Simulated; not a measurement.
Program: an electronic-structure code.

input.yaml

```yaml
crystal:
  lattice:
    - [5.78468, 0.0, 0.0]
    - [0.0, 5.65972, 0.0]
    - [0.0, 0.0, 17.174733]
  atoms:
    - { symbol: W, position: [0.0, 0.0, 0.0582251] }
    - { symbol: C, position: [0.01646627, 0.25001133, 0.14385625] }
    - { symbol: W, position: [0.24580756, 0.00235884, 0.20133761] }
    - { symbol: C, position: [0.18688416, 0.2500711, 0.29599452] }
    - { symbol: W, position: [0.0, 0.5, 0.0582251] }
    - { symbol: C, position: [-0.00188643, 0.74999519, 0.14576511] }
    - { symbol: W, position: [0.24576827, 0.49766612, 0.20131797] }
    - { symbol: C, position: [0.04479528, 0.75005101, 0.26565707] }
    - { symbol: W, position: [0.5, 0.0, 0.0582251] }
    - { symbol: C, position: [0.51243365, 0.2499891, 0.15305328] }
    - { symbol: W, position: [0.75665709, 0.00292327, 0.19935738] }
    - { symbol: C, position: [0.96710273, 0.25016279, 0.27290942] }
    - { symbol: W, position: [0.5, 0.5, 0.0582251] }
    - { symbol: C, position: [0.49315711, 0.75000761, 0.15254686] }
    - { symbol: W, position: [0.75662881, 0.49698935, 0.19937601] }
    - { symbol: C, position: [0.81416723, 0.75004875, 0.29223883] }
    - { symbol: Cl, position: [0.71383089, -0.24972149, 0.38636131] }
basis:
  ecutwfc: 420.0
kpoints:
  mp_grid: { grid: [4, 4, 1] }
hamiltonian:
  xc: pbe
  dispersion: d3bj
  pseudopotentials: { kind: paw, paw: { folder: soft_1 } }
scf:
  occupations: { method: gaussian, width: 0.1 }
  lower_state_search: "off"
  max_iter: 96
neb:
  images: 7
  f_tol: 0.05
  initial_path: idpp
  max_iterations: 8
  optimiser: fire
  spring: { min: 2.0, max: 10.0 }
  constraints: [{ sites: [0, 4, 8, 12] }]
  final_atoms:
    - { symbol: W, position: [0.0, 0.0, 0.0582251] }
    - { symbol: C, position: [0.01646627, 0.25001133, 0.14385625] }
    - { symbol: W, position: [0.24580756, 0.00235884, 0.20133761] }
    - { symbol: C, position: [0.18688416, 0.2500711, 0.29599452] }
    - { symbol: W, position: [0.0, 0.5, 0.0582251] }
    - { symbol: C, position: [-0.00188643, 0.74999519, 0.14576511] }
    - { symbol: W, position: [0.24576827, 0.49766612, 0.20131797] }
    - { symbol: C, position: [0.04479528, 0.75005101, 0.26565707] }
    - { symbol: W, position: [0.5, 0.0, 0.0582251] }
    - { symbol: C, position: [0.51243365, 0.2499891, 0.15305328] }
    - { symbol: W, position: [0.75665709, 0.00292327, 0.19935738] }
    - { symbol: C, position: [0.96710273, 0.25016279, 0.27290942] }
    - { symbol: W, position: [0.5, 0.5, 0.0582251] }
    - { symbol: C, position: [0.49315711, 0.75000761, 0.15254686] }
    - { symbol: W, position: [0.75662881, 0.49698935, 0.19937601] }
    - { symbol: C, position: [0.81416723, 0.75004875, 0.29223883] }
    - { symbol: Cl, position: [0.71383089, -0.24972149, 0.38636131] }
  order_check: true
```

Run as:

```bash
$ dft run input.yaml --threads 4 --pin off --max-ram 10240MiB --backend cpu --events-out ev --progress --plain --runs-dir out
```

**Question.** What happens when this is run?

**Answer.** The program refused the input.

```
Error: invalid value for `neb.final_atoms`: is identical to crystal.atoms — the two endpoints must differ for a path to exist
```

The PBE-D3(BJ) path search behind this (17 atoms in its input) lasted 0.02 s of wall time on 4 threads of Arm Neoverse V1. The host was shared, so the time is rough. The program was a development build.
